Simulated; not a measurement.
# C2H8ClInSe: single points with varied inputs

How do the results and run time of C2H8ClInSe respond when the settings are drawn wide?

Method: the settings change from run to run; program: unnamed code, Gaussian basis.

## (1) The molecule

The geometry comes from an earlier relaxation with PBE0-D4 in a triple-zeta def2 set; it is a stationary point, not always the lowest conformer. In takes a core potential in def2 sets; no spin-orbit term is included.

SMILES `[CH3][In-]([CH3])([Cl])[SeH2+]`, 13 atoms, charge 0, spin multiplicity 1.

Atoms are counted from 1 here; the program's logs count them from 0.

Bond lengths: C1–In2 2.142 Å, C1–H6 1.091 Å, C1–H7 1.090 Å, C1–H8 1.091 Å, In2–C3 2.143 Å, In2–Cl4 2.410 Å, In2–Se5 3.010 Å, C3–H9 1.090 Å, C3–H10 1.091 Å, C3–H11 1.091 Å, Se5–H12 1.468 Å, Se5–H13 1.471 Å. Angles: In2–C1–H6 111.2°, In2–C1–H7 109.1°, In2–C1–H8 109.7°, H6–C1–H7 109.6°, H6–C1–H8 108.7°, H7–C1–H8 108.5°, C1–In2–C3 137.8°, C1–In2–Cl4 109.7°, C1–In2–Se5 97.7°, C3–In2–Cl4 109.9°, C3–In2–Se5 98.3°, Cl4–In2–Se5 87.2°, In2–C3–H9 109.0°, In2–C3–H10 109.9°, In2–C3–H11 111.2°, H9–C3–H10 108.5°, H9–C3–H11 109.6°, H10–C3–H11 108.6° and more.

## (2) B97M-V/def2-TZVPP

Set apart from the defaults: atoms shaken by 0.03 Å.

in.yaml

```yaml
crystal:
  periodic: [false, false, false]
  atoms:
    - {symbol: C, position_ang: [-1.748356, -1.087596, 0.978799]}
    - {symbol: In, position_ang: [-0.330296, -0.259352, -0.343840]}
    - {symbol: C, position_ang: [1.503726, -0.721553, -1.318001]}
    - {symbol: Cl, position_ang: [-1.349490, 1.680492, -1.487250]}
    - {symbol: Se, position_ang: [0.795071, 1.735456, 1.672496]}
    - {symbol: H, position_ang: [-1.264166, -1.696030, 1.765776]}
    - {symbol: H, position_ang: [-2.350678, -0.323973, 1.364820]}
    - {symbol: H, position_ang: [-2.426723, -1.830818, 0.399746]}
    - {symbol: H, position_ang: [1.944345, 0.110490, -1.764427]}
    - {symbol: H, position_ang: [1.282014, -1.461467, -2.132286]}
    - {symbol: H, position_ang: [2.187612, -1.204234, -0.606076]}
    - {symbol: H, position_ang: [1.886365, 2.175465, 0.751350]}
    - {symbol: H, position_ang: [-0.134534, 2.688428, 0.948660]}
basis:
  gaussian: {orbitals: def2-TZVPP}
hamiltonian: {xc: {name: B97M-V}}
```

Command:

```sh
$ dft run in.yaml --threads 4 --pin off --events-out ev --progress --plain --max-ram 11315MiB
```

Output:

```text
Functional definition: B97M-V
  name "B97M-V"
  cite "Mardirossian & Head-Gordon, J. Chem. Phys. 142, 074111 (2015) doi:10.1063/1.4907719"
  cite "Becke, J. Chem. Phys. 107, 8554 (1997) doi:10.1063/1.475007"
  cite "Vydrov & Van Voorhis, J. Chem. Phys. 133, 244103 (2010) doi:10.1063/1.3521275"
  # Of w^i u^j: cxij and so on, Table III.
  parameter cx00 = 1.000
  parameter cx01 = 1.308
  parameter cx02 = 1.901
  parameter cx10 = 0.416
  parameter cx11 = 3.070
  parameter css00 = 1.000
  parameter css02 = -1.855
  parameter css10 = -5.668
  parameter css32 = -20.497
  parameter css42 = -20.364
  parameter cos00 = 1.000
  parameter cos01 = 1.573
  parameter cos03 = -6.298
  parameter cos10 = 2.535
  parameter cos32 = -6.427
  parameter b = 6.0
  parameter c = 0.01
  gx(w, u) = cx00 + cx01*u + cx02*u^2 + (cx10 + cx11*u)*w
  gss(w, u) = css00 + css02*u^2 + css10*w + (css32*w^3 + css42*w^4)*u^2
  gos(w, u) = cos00 + cos01*u + cos03*u^3 + cos10*w + cos32*w^3*u^2
  exchange = spin_sum(e_x_unif_s*gx(b97_w, b97_u_x))
  correlation = spin_sum(e_c_pw_mod_same_spin*gss(b97_w, b97_u_same))
      + integral(e_c_pw_mod_opposite_spin*gos(b97_w_opposite, b97_u_opposite)) + vv10(b, c)
1901 factors; their error is unknown
mean field evaluation 1: about -85222.6649 eV, gradient 8.1e1 eV
mean field evaluation 2: about -85197.8047 eV, gradient 1.1e2 eV
mean field evaluation 4: about -85238.3603 eV, gradient 1.0e1 eV
mean field evaluation 8: about -85238.5955 eV, gradient 3.4e-1 eV
mean field evaluation 16: about -85238.5387 eV, gradient 2.3e-3 eV
mean field -85238.53874817 eV, -3132.4585222385 hartree, gradient 2.5e-5 eV, S^2 0.000000; 0 other end points of the search recorded, 0 dependent functions left out
reference -85238.53884428 eV, -3132.4585257706 hartree; 46, 46 occupied and 268, 268 virtual orbitals, 1901 factors
Total energy: -85238.53884428 eV, -3132.4585257706 hartree
```

Run time: 21 s. Hardware: 4 threads of Arm Neoverse V1, shared host; peak memory 0.67 GiB.

## (3) B2GP-PLYP/def2-SVPD

Set apart from the defaults: atoms shaken by 0.08 Å.

in.yaml

```yaml
crystal:
  periodic: [false, false, false]
  atoms:
    - {symbol: C, position_ang: [-1.904114, -1.020709, 0.954441]}
    - {symbol: In, position_ang: [-0.305658, -0.209047, -0.424676]}
    - {symbol: C, position_ang: [1.549133, -0.747550, -1.471630]}
    - {symbol: Cl, position_ang: [-1.499951, 1.682241, -1.414338]}
    - {symbol: Se, position_ang: [0.971320, 1.705255, 1.509529]}
    - {symbol: H, position_ang: [-1.216044, -1.688821, 1.672433]}
    - {symbol: H, position_ang: [-2.396934, -0.441589, 1.391252]}
    - {symbol: H, position_ang: [-2.489850, -1.870642, 0.405713]}
    - {symbol: H, position_ang: [1.805680, 0.194105, -1.724830]}
    - {symbol: H, position_ang: [1.282444, -1.662849, -2.176417]}
    - {symbol: H, position_ang: [2.191390, -1.099476, -0.532571]}
    - {symbol: H, position_ang: [1.919504, 2.190038, 0.708869]}
    - {symbol: H, position_ang: [-0.110233, 2.562917, 0.912640]}
basis:
  gaussian: {orbitals: def2-SVPD}
hamiltonian: {xc: {name: B2GP-PLYP}}
output: {forces: true}
```

Launched as before.

Output, shortened:

```text
Functional definition: B2GP-PLYP
  name "B2GP-PLYP"
  cite "Karton, Tarnopolsky, Lamère, Schatz & Martin, J. Phys. Chem. A 112, 12868 (2008) doi:10.1021/jp801805p"
  cite "Becke, Phys. Rev. A 38, 3098 (1988) doi:10.1103/PhysRevA.38.3098"
  cite "Lee, Yang & Parr, Phys. Rev. B 37, 785 (1988) doi:10.1103/PhysRevB.37.785"
[...]
2100 factors; integrals over basis functions are off by at most 1.1e-3 eV
[...]
mean field -85194.81635333 eV, -3130.8517538644 hartree, gradient 2.0e-6 eV, S^2 0.000000; 0 other end points of the search recorded, 0 dependent functions left out
20 core orbitals not correlated: weight in the atoms' cores, before any rotation towards them, 1.000 or more for the frozen orbitals, at most 0.000 for the correlated occupied ones
reference -85194.81652479 eV, -3130.8517601654 hartree; 26, 26 occupied and 158, 158 virtual orbitals, 2100 factors
[...]
Atom 3 at    -1.499951     1.682241    -1.414338 Å, force     0.091684     0.253761    -0.177639 eV/Å
Atom 4 at     0.971320     1.705255     1.509529 Å, force    -3.564987    -1.096153     2.372799 eV/Å
Atom 5 at    -1.216044    -1.688821     1.672433 Å, force    -1.594232     1.564532    -1.011984 eV/Å
Atom 6 at    -2.396934    -0.441589     1.391252 Å, force    -8.221025     9.678827     7.137133 eV/Å
Atom 7 at    -2.489850    -1.870642     0.405713 Å, force     0.720353     1.827115     0.773121 eV/Å
Atom 8 at     1.805680     0.194105    -1.724830 Å, force     1.438769     3.029790    -2.061851 eV/Å
Atom 9 at     1.282444    -1.662849    -2.176417 Å, force     1.068478     2.414117     1.047279 eV/Å
Atom 10 at     2.191390    -1.099476    -0.532571 Å, force    -1.013893     0.502078    -2.229466 eV/Å
Atom 11 at     1.919504     2.190038     0.708869 Å, force     2.911655     1.544674    -2.586703 eV/Å
Atom 12 at    -0.110233     2.562917     0.912640 Å, force     0.615693    -0.364453     0.281775 eV/Å
Dipole moment:     0.719426    -0.263869     0.506377 e Å
```

Run time: 25 s. Hardware: 4 threads of Arm Neoverse V1, shared host; peak memory 0.84 GiB.

Largest force 18.105 eV/Å, dipole 4.41 D.

## (4) wB97X/def2-mTZVP

Options: unrestricted orbitals, atoms shaken by 0.03 Å, the search for lower states set to off.

in.yaml

```yaml
crystal:
  periodic: [false, false, false]
  atoms:
    - {symbol: C, position_ang: [-1.756561, -1.116708, 0.953716]}
    - {symbol: In, position_ang: [-0.360831, -0.182392, -0.368552]}
    - {symbol: C, position_ang: [1.506226, -0.684888, -1.397967]}
    - {symbol: Cl, position_ang: [-1.340827, 1.644941, -1.491584]}
    - {symbol: Se, position_ang: [0.810463, 1.771721, 1.605534]}
    - {symbol: H, position_ang: [-1.197934, -1.666994, 1.739144]}
    - {symbol: H, position_ang: [-2.434309, -0.388794, 1.351248]}
    - {symbol: H, position_ang: [-2.389035, -1.799653, 0.411034]}
    - {symbol: H, position_ang: [1.946814, 0.174521, -1.757600]}
    - {symbol: H, position_ang: [1.267926, -1.433184, -2.170201]}
    - {symbol: H, position_ang: [2.179101, -1.216355, -0.684256]}
    - {symbol: H, position_ang: [1.843114, 2.107872, 0.583663]}
    - {symbol: H, position_ang: [-0.195654, 2.623516, 0.925379]}
basis:
  gaussian: {orbitals: def2-mTZVP}
magnetization: {spin_polarized: true, initial_magnetization: 0}
hamiltonian: {xc: {name: wB97X}}
scf: {lower_state_search: off}
output: {forces: true}
```

Same command.

Output, shortened:

```text
Functional definition: wB97X
  name "wB97X"
  cite "Chai & Head-Gordon, J. Chem. Phys. 128, 084106 (2008) doi:10.1063/1.2834918"
  cite "Becke, J. Chem. Phys. 107, 8554 (1997) doi:10.1063/1.475007"
[...]
  # The coefficients of nought are those of the uniform gas.
[...]
      + exact_x_lr(omega)
[...]
      + integral(e_c_pw_opposite_spin*poly(b97_u_opposite, 1, cos1, cos2, cos3, cos4))
[...]
1588 factors; integrals over basis functions are off by at most 1.0e-3 eV
449 factors; integrals over basis functions are off by at most 5.3e-6 eV
[...]
mean field -85254.22450644 eV, -3133.0349632229 hartree, gradient 6.2e-6 eV, S^2 0.000000; 0 other end points of the search recorded, 0 dependent functions left out
[...]
reference -85254.22445796 eV, -3133.0349614413 hartree; 46, 46 occupied and 110, 110 virtual orbitals, 1588 factors
Total energy: -85254.22445796 eV, -3133.0349614413 hartree
[...]
Atom 5 at    -1.197934    -1.666994     1.739144 Å, force    -0.599672     0.358629    -0.302879 eV/Å
Atom 6 at    -2.434309    -0.388794     1.351248 Å, force    -0.156564     0.528084     0.571916 eV/Å
Atom 7 at    -2.389035    -1.799653     0.411034 Å, force    -0.072989    -0.528971    -0.246135 eV/Å
Atom 8 at     1.946814     0.174521    -1.757600 Å, force     1.024422     1.752497    -1.049896 eV/Å
Atom 9 at     1.267926    -1.433184    -2.170201 Å, force     0.197925     0.550002    -0.043707 eV/Å
Atom 10 at     2.179101    -1.216355    -0.684256 Å, force    -0.307612     0.539609    -0.464464 eV/Å
Atom 11 at     1.843114     2.107872     0.583663 Å, force    -0.328235    -0.055175     0.322628 eV/Å
Atom 12 at    -0.195654     2.623516     0.925379 Å, force     0.233006    -0.080008     0.153027 eV/Å
Dipole moment:     0.477244    -0.218578     0.544788 e Å
Checks for a lower state left out: stability, starts, cluster_reference, orbital_swaps, neighbouring_geometries, increment
```

It took 12 s on 4 threads of Arm Neoverse V1, shared host; peak memory 0.68 GiB.

Largest force 3.637 eV/Å, dipole 3.63 D, ⟨S²⟩ 0.000.

## (5) HF/def2-SVPD

Options: charge +1, multiplicity 2, high accuracy.

in.yaml

```yaml
crystal:
  periodic: [false, false, false]
  atoms:
    - {symbol: C, position_ang: [-1.752517, -1.119983, 0.952712]}
    - {symbol: In, position_ang: [-0.327935, -0.192007, -0.349952]}
    - {symbol: C, position_ang: [1.496294, -0.721927, -1.341684]}
    - {symbol: Cl, position_ang: [-1.345669, 1.691078, -1.457305]}
    - {symbol: Se, position_ang: [0.806747, 1.773339, 1.628164]}
    - {symbol: H, position_ang: [-1.255831, -1.661105, 1.758872]}
    - {symbol: H, position_ang: [-2.403348, -0.353780, 1.374134]}
    - {symbol: H, position_ang: [-2.366094, -1.821912, 0.385599]}
    - {symbol: H, position_ang: [1.932327, 0.173194, -1.785555]}
    - {symbol: H, position_ang: [1.290828, -1.439219, -2.137980]}
    - {symbol: H, position_ang: [2.207184, -1.169597, -0.645860]}
    - {symbol: H, position_ang: [1.878036, 2.143677, 0.694977]}
    - {symbol: H, position_ang: [-0.139621, 2.663542, 0.938579]}
basis:
  gaussian: {orbitals: def2-SVPD}
total_charge: 1
magnetization: {spin_polarized: true, initial_magnetization: 1}
hamiltonian: {xc: {name: HF}}
accuracy: high
output: {forces: true}
```

Launched as before.

Output, shortened:

```text
Functional definition: HF
  name "HF"
  cite "Fock, Z. Phys. 61, 126 (1930) doi:10.1007/BF01340294"
  parent pbe
[...]
4194 factors; integrals over basis functions are off by at most 9.7e-9 eV
[...]
mean field -85122.39021422 eV, -3128.1901423441 hartree, gradient 3.2e-8 eV, S^2 0.871117; 3 other end points of the search recorded, 0 dependent functions left out
[...]
reference -85122.39021422 eV, -3128.1901423441 hartree; 46, 45 occupied and 158, 159 virtual orbitals, 4194 factors
Total energy: -85122.39021422 eV, -3128.1901423441 hartree
Atom 0 at    -1.752517    -1.119983     0.952712 Å, force    -2.276862    -2.340764     2.195371 eV/Å
Atom 1 at    -0.327935    -0.192007    -0.349952 Å, force    -0.447236     2.719560    -0.616853 eV/Å
Atom 2 at     1.496294    -0.721927    -1.341684 Å, force     2.829177    -1.649180    -1.433778 eV/Å
Atom 3 at    -1.345669     1.691078    -1.457305 Å, force     0.070991    -0.439903     0.082502 eV/Å
Atom 4 at     0.806747     1.773339     1.628164 Å, force    -0.039870     0.302818    -0.498964 eV/Å
Atom 5 at    -1.255831    -1.661105     1.758872 Å, force     0.437173     0.165036    -0.255456 eV/Å
Atom 6 at    -2.403348    -0.353780     1.374134 Å, force     0.474162     0.681597    -0.450362 eV/Å
Atom 7 at    -2.366094    -1.821912     0.385599 Å, force     0.341416     0.133186    -0.439702 eV/Å
Atom 8 at     1.932327     0.173194    -1.785555 Å, force    -0.670074     0.493438     0.323965 eV/Å
Atom 9 at     1.290828    -1.439219    -2.137980 Å, force    -0.446580     0.029137     0.177681 eV/Å
Atom 10 at     2.207184    -1.169597    -0.645860 Å, force    -0.370408     0.062243     0.287341 eV/Å
Atom 11 at     1.878036     2.143677     0.694977 Å, force    -0.066608    -0.092292     0.263985 eV/Å
Atom 12 at    -0.139621     2.663542     0.938579 Å, force     0.164720    -0.064875     0.364269 eV/Å
Dipole moment:     0.427529    -1.089542     0.321992 e Å
```

It took 83 s on 4 threads of Arm Neoverse V1, shared host; peak memory 1.9 GiB.

Largest force 3.935 eV/Å, ⟨S²⟩ 0.871. The spin excess of 0.12 shows a contaminated determinant.

(Part 1 of 2 ends here.)
